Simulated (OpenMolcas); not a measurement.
**Nd³⁺ among point charges: CASSCF levels and susceptibility**

Aim: the splitting of the states of Nd³⁺ in the field of 6 point charges, its lowest levels with spin-orbit coupling and its magnetic susceptibility.

Method: state-averaged CASSCF, spin-orbit coupling by RASSI with atomic mean-field integrals. Code: OpenMolcas 26.06.

**1. Starting point**

* Species: Nd³⁺ (neodymium, Z = 60, 57 electrons)
* Basis: ANO-RCC-VDZP [7s6p4d2f1g], 68 functions
* Scalar Hamiltonian: DKH2, point nucleus
* Inactive shells: 1s 2s 2p 3s 3p 3d 4s 4p 4d 5s 5p
* Active space: 3 electrons in 7 orbitals (4f)
* Some configurations of this space: 4f3
* Orbitals: optimised for the highest spin of each parity, averaged over all roots

The outer shells:

4f3
```
4f [↑ ][↑ ][↑ ][  ][  ][  ][  ]
```

The ion sits among 6 point charges of -1 e arranged as an octahedron (Oh), 2.73 Å from the ion.

The work runs as a chain of OpenMolcas steps in one folder; each step below is one input file. Labels, J, g values, rates, χT and fits are worked out afterwards by a script from the matrices that RASSI stores. The input lists half of the charges; inversion (Group=XYZ) makes the rest.

**2. One- and two-electron integrals**

File a.inp:

```
&GATEWAY
Coord
1

Nd 0.0 0.0 0.0
Basis=ANO-RCC-VDZP
Group=XYZ
NoMove
AngMom=0.0 0.0 0.0
AMFI
XField
3 Angstrom 0
2.730000 0.000000 0.000000 -1.000000
0.000000 2.730000 0.000000 -1.000000
0.000000 0.000000 2.730000 -1.000000
&SEWARD
```

Log:

```text
Basis set label: ND.ANO-RCC...7S6P4D2F1G.

      Electronic valence basis set:
      ------------------
      Associated Effective Charge  60.000000 au
      Associated Actual Charge     60.000000 au
      Nuclear Model: Point charge

      Shell  nPrim  nBasis  Cartesian Spherical Contaminant
         s      25       7        X
         p      22       6        X
         d      15       4                 X
         f      11       2                 X
         g       4       1                 X
                  Relativistic Douglas-Kroll-Hess integrals:
                    - DKH order of Hamiltonian: 2
                    - DKH order of Properties : 0
                  Atomic mean-field integrals
```

**3. CASSCF: quartets of odd parity, 35 roots**

File a.inp:

```
&RASSCF
FileOrb=start.orb
Symmetry=2
Spin=4
nActEl=3 0 0
Inactive=15 12
Ras2=0 7
CIRoot=35 35 1
SDav=35
CIMx=300
Iter=120 100
PrWF=0.3
OrbListing=Nothing
MaxOrb=0
>>> COPY $Project.JobIph JOB001
```

start.orb holds the contracted functions of the basis, ordered by shell, or the orbitals of the step before.

Log, shortened:

```text
[...]
      Number of active orbitals                  7
[...]
      Spin quantum number                      1.5
[...]
      Active orbitals                            0   7
[...]
      Number of CSFs                            35
      Number of root(s) required                35
[...]
      Convergence after  9 iterations
[...]
      Natural orbitals and occupation numbers for root  1
      sym 2:   0.837893   0.000000   0.837892   0.162107   0.162108   0.162108   0.837892
      Natural orbitals and occupation numbers for root  2
      sym 2:   0.469405   0.530593   0.508574   0.002980   0.488457   0.452105   0.547886
      Natural orbitals and occupation numbers for root  3
      sym 2:   0.557824   0.540548   0.439930   0.488184   0.004891   0.511267   0.457357
::    RASSCF root number  1 Total energy:  -9618.22504188
::    RASSCF root number  2 Total energy:  -9618.22503325
::    RASSCF root number  3 Total energy:  -9618.22503325
[...]
::    RASSCF root number 27 Total energy:  -9618.11982764
::    RASSCF root number 28 Total energy:  -9618.11982764
::    RASSCF root number 29 Total energy:  -9618.11982764
::    RASSCF root number 30 Total energy:  -9618.11947532
```

**4. CASSCF: doublets of odd parity, 112 roots**

File a.inp:

```
&RASSCF
FileOrb=start.orb
Symmetry=2
Spin=2
nActEl=3 0 0
Inactive=15 12
Ras2=0 7
CIRoot=112 112 1
SDav=112
CIMx=300
Iter=120 100
PrWF=0.3
OrbListing=Nothing
MaxOrb=0
CIOnly
>>> COPY $Project.JobIph JOB002
```

Log, shortened:

```text
[...]
      Number of active orbitals                  7
[...]
      Spin quantum number                      0.5
[...]
      Active orbitals                            0   7
[...]
      Number of CSFs                           112
      Number of root(s) required               112
[...]
      Natural orbitals and occupation numbers for root  1
      sym 2:   0.429805   0.470178   0.397016   0.431414   0.397021   0.437314   0.437251
      Natural orbitals and occupation numbers for root  2
      sym 2:   0.406046   0.476305   0.431877   0.419020   0.444018   0.422095   0.400640
      Natural orbitals and occupation numbers for root  3
      sym 2:   0.400627   0.476298   0.444028   0.406045   0.431863   0.422106   0.419033
::    RASSCF root number  1 Total energy:  -9618.15936399
::    RASSCF root number  2 Total energy:  -9618.15936399
::    RASSCF root number  3 Total energy:  -9618.15936399
[...]
::    RASSCF root number 27 Total energy:  -9618.12583909
::    RASSCF root number 28 Total energy:  -9618.12569825
::    RASSCF root number 29 Total energy:  -9618.12569825
::    RASSCF root number 30 Total energy:  -9618.12569825
```

CIOnly: the orbitals of an earlier block are kept, and only the CI is solved.

**5. State interaction with spin-orbit coupling**

File a.inp:

```
&RASSI
NrOfJobIphs=2 35 89
1 2 3 4 5 6 7 8 9 10 11 12 13 14 15 16 17 18 19 20 21 22 23 24 25 26 27
28 29 30 31 32 33 34 35
1 2 3 4 5 6 7 8 9 10 11 12 13 14 15 16 17 18 19 20 21 22 23 24 25 26 27
28 29 30 31 32 33 34 35 36 37 38 39 40 41 42 43 44 45 46 47 48 49 50 51
52 53 54 55 56 57 58 59 60 61 62 63 64 65 66 67 68 69 70 71 72 73 74 75
76 77 78 79 80 81 82 83 84 85 86 87 88 89
IphNames
JOB001
JOB002
EJob
SpinOrbit
DIPRint=1.0
SOCoupling=1000.0
Subsets=2
Property=9
'ANGMOM' 1 'ANGMOM' 2 'ANGMOM' 3 'MLTPL  1' 1 'MLTPL  1' 2 'MLTPL  1' 3
'AMFI' 1 'AMFI' 2 'AMFI' 3
SOProperty=3
'ANGMOM' 1 'ANGMOM' 2 'ANGMOM' 3
```

Log, shortened:

```text
SPIN-FREE ENERGIES:
  (Shifted by EMIN (a.u.) =      -9618.2250418816)
 SF State       Relative EMIN(au)   Rel lowest level(eV)    D:o, cm**(-1)      L_eff
     1             0.0000000000        0.0000000000              0.0000         6.0
     2             0.0000086361        0.0002350013              1.8954         6.0
     3             0.0000086361        0.0002350013              1.8954         6.0
     4             0.0000086361        0.0002350013              1.8954         6.0
     5             0.0000127347        0.0003465286              2.7949         6.0
     6             0.0000127347        0.0003465286              2.7949         6.0
     7             0.0003506313        0.0095411631             76.9547         6.0
     8             0.0003506313        0.0095411631             76.9547         6.0
     9             0.0003506313        0.0095411631             76.9547         6.0
    10             0.0003886123        0.0105746806             85.2906         6.0
[...]
Eigenvalues of complex Hamiltonian:
   -----------------------------------
  (Shifted by EMIN (a.u.) =      -9618.2250418816)
 SO State       Relative EMIN(au)   Rel lowest level(eV)    D:o, cm**(-1)     J-value
     1            -0.0169577612        0.0000000000              0.0000         3.6
     2            -0.0169577612        0.0000000000              0.0000         3.6
     3            -0.0169151814        0.0011586568              9.3452         3.1
     4            -0.0169151814        0.0011586570              9.3452         4.1
     5            -0.0169151814        0.0011586568              9.3452         3.1
     6            -0.0169151814        0.0011586570              9.3452         4.1
     7            -0.0166394306        0.0086622164             69.8655         3.9
     8            -0.0166394307        0.0086622162             69.8655         3.2
     9            -0.0166394306        0.0086622164             69.8655         3.9
    10            -0.0166394307        0.0086622162             69.8655         3.2
    11            -0.0078468086        0.2479216502           1999.6230         5.2
[...]
```

These steps took 26 s in all on 1 thread, shared host.

Spin-free states, with their symmetry labels:

```
  state  degeneracy  E (cm-1)  free-ion L (%)
    4A2           1         0         I (100)
    4T2           3         2         I (100)
     4E           2         3         I (100)
    4T2           3        77         I (100)
    4T1           3        85         I (100)
    4A1           1        97         I (100)
    2T1           3     14415         H (100)
    2T2           3     14429         H (100)
     2E           2     14472         H (100)
    2T1           3     14479         H (100)
    4T1           3     14630         F (100)
    4A1           1     14669         S (100)
    4T2           3     14686         F (100)
    4A2           1     14742         F (100)
    2A1           1     19209         G (100)
doublet           5     19210         G (100)
    2T2           3     19215         G (100)
    2T1           3     21700         K (100)
    2T2           3     21712         K (100)
    2A2           1     21772         K (100)
    2T2           3     21803         K (100)
     2E           2     21817         K (100)
    2T1           3     21835         K (100)
    4T2           3     22913         G (100)
```

With spin-orbit coupling:

```json
{"E (cm-1)": "0.0", "Degeneracy": "2", "Label": "Γ6", "2S+1": "4", "J": "4.50", "abs mJ (%)": "1/2 (58)", "g": "2.68 2.68 2.68"}
{"E (cm-1)": "9.3", "Degeneracy": "4", "Label": "Γ8", "2S+1": "4", "J": "4.50", "abs mJ (%)": "3/2 (36)", "g": ""}
{"E (cm-1)": "69.9", "Degeneracy": "4", "Label": "Γ8", "2S+1": "4", "J": "4.50", "abs mJ (%)": "7/2 (46)", "g": ""}
{"E (cm-1)": "2000", "Degeneracy": "4", "Label": "Γ8", "2S+1": "4", "J": "5.50", "abs mJ (%)": "1/2 (44)", "g": ""}
{"E (cm-1)": "2008", "Degeneracy": "2", "Label": "Γ7", "2S+1": "4", "J": "5.50", "abs mJ (%)": "3/2 (46)", "g": "3.53 3.53 3.53"}
{"E (cm-1)": "2046", "Degeneracy": "4", "Label": "Γ8", "2S+1": "4", "J": "5.50", "abs mJ (%)": "9/2 (41)", "g": ""}
{"E (cm-1)": "2054", "Degeneracy": "2", "Label": "Γ6", "2S+1": "4", "J": "5.50", "abs mJ (%)": "7/2 (73)", "g": "3.55 3.55 3.55"}
{"E (cm-1)": "4152", "Degeneracy": "4", "Label": "Γ8", "2S+1": "4", "J": "6.50", "abs mJ (%)": "1/2 (42)", "g": ""}
{"E (cm-1)": "4155", "Degeneracy": "2", "Label": "Γ7", "2S+1": "4", "J": "6.50", "abs mJ (%)": "3/2 (47)", "g": "4.00 4.00 4.00"}
{"E (cm-1)": "4196", "Degeneracy": "2", "Label": "Γ7", "2S+1": "4", "J": "6.50", "abs mJ (%)": "5/2 (44)", "g": "3.28 3.28 3.28"}
{"E (cm-1)": "4204", "Degeneracy": "4", "Label": "Γ8", "2S+1": "4", "J": "6.50", "abs mJ (%)": "7/2 (35)", "g": ""}
{"E (cm-1)": "4214", "Degeneracy": "2", "Label": "Γ6", "2S+1": "4", "J": "6.50", "abs mJ (%)": "9/2 (69)", "g": "5.55 5.55 5.55"}
{"E (cm-1)": "6410", "Degeneracy": "4", "Label": "Γ8", "2S+1": "4", "J": "7.50", "abs mJ (%)": "15/2 (33)", "g": ""}
{"E (cm-1)": "6410", "Degeneracy": "2", "Label": "Γ6", "2S+1": "4", "J": "7.50", "abs mJ (%)": "1/2 (52)", "g": "6.00 6.00 6.00"}
{"E (cm-1)": "6469", "Degeneracy": "2", "Label": "Γ7", "2S+1": "4", "J": "7.50", "abs mJ (%)": "13/2 (40)", "g": "6.80 6.80 6.80"}
{"E (cm-1)": "6475", "Degeneracy": "4", "Label": "Γ8", "2S+1": "4", "J": "7.50", "abs mJ (%)": "7/2 (33)", "g": ""}
{"E (cm-1)": "6493", "Degeneracy": "4", "Label": "Γ8", "2S+1": "4", "J": "7.50", "abs mJ (%)": "11/2 (44)", "g": ""}
{"E (cm-1)": "15872", "Degeneracy": "2", "Label": "Γ6", "2S+1": "2", "J": "4.50", "abs mJ (%)": "1/2 (58)", "g": "3.51 3.51 3.51"}
{"E (cm-1)": "15885", "Degeneracy": "4", "Label": "Γ8", "2S+1": "2", "J": "4.21", "abs mJ (%)": "3/2 (42)", "g": ""}
{"E (cm-1)": "15910", "Degeneracy": "4", "Label": "Γ8", "2S+1": "2", "J": "4.44", "abs mJ (%)": "5/2 (42)", "g": ""}
{"E (cm-1)": "15919", "Degeneracy": "4", "Label": "Γ8", "2S+1": "4", "J": "2.22", "abs mJ (%)": "3/2 (50)", "g": ""}
{"E (cm-1)": "17017", "Degeneracy": "2", "Label": "Γ7", "2S+1": "4", "J": "2.50", "abs mJ (%)": "3/2 (83)", "g": "1.78 1.78 1.78"}
{"E (cm-1)": "17045", "Degeneracy": "4", "Label": "Γ8", "2S+1": "4", "J": "2.50", "abs mJ (%)": "1/2 (50)", "g": ""}
{"E (cm-1)": "17931", "Degeneracy": "4", "Label": "Γ8", "2S+1": "4", "J": "1.50", "abs mJ (%)": "1/2 (50)", "g": ""}
```

The table of states holds 24 of 49 computed; the rest, higher up, is left out. Principal g values are given for doublets only; a zero marks a field direction without first-order Zeeman splitting.

Powder χT (cm³ K/mol): 0.93 at 2 K, 1.23 at 5 K, 1.40 at 10 K, 1.49 at 20 K, 1.59 at 50 K, 1.65 at 100 K, 1.67 at 150 K, 1.68 at 200 K, 1.69 at 250 K, 1.70 at 300 K.

Stevens parameters of the J = 9/2 multiplet, 70 cm⁻¹ wide (cm⁻¹): B40 = -1.662e-02, B44 = -8.308e-02, B60 = -4.595e-05, B64 = 9.651e-04.

Orbitals of the lowest block (energies include the constant potential of the surroundings):

```csv
shell,space,energy (hartree),mean occupation,⟨r²⟩ (bohr²)
1s,inactive,-1607.2832,2.000,0.000726
2s,inactive,-264.2450,2.000,0.0119
2p,inactive,-236.4093,6.000,0.00957
3s,inactive,-59.1304,2.000,0.0804
3p,inactive,-50.1062,6.000,0.0804
3d,inactive,-37.3898,10.000,0.0684
4s,inactive,-12.5301,2.000,0.415
4p,inactive,-9.4551,6.000,0.467
4d,inactive,-4.9153,10.000,0.576
4f,RAS2,,3.000,1.10
5s,inactive,-1.6986,2.000,2.43
5p,inactive,-0.8256,6.000,3.12
```

**6. Summary of results**

```
                                            quantity                            value
                                              method                           CASSCF
                              spin-free ground state  4A2, 1-fold in its orbital part
first state of the same spin within the active space                  4T2 at 1.9 cm⁻¹
                                        lowest level  2-fold Γ6, g = 2.68, 2.68, 2.68
                                          next level                         9.3 cm⁻¹
                                         χT at 300 K                   1.70 cm³ K/mol
                           effective moment at 300 K                          3.69 μB
```

**Reading.** The spin-free ground state (4A2) comes to 100 % from free-ion I terms and keeps the highest spin of the shell. The doublets rest on orbitals optimised for another spin in at least one step, which raises them against the optimised states. Not all states of the active space went into the spin-orbit step. High states of lower spin are left out of the spin-orbit mixing, and CASSCF puts spin-flip levels too high. Point charges carry no covalency, so the field is a model and not that of real ligands.
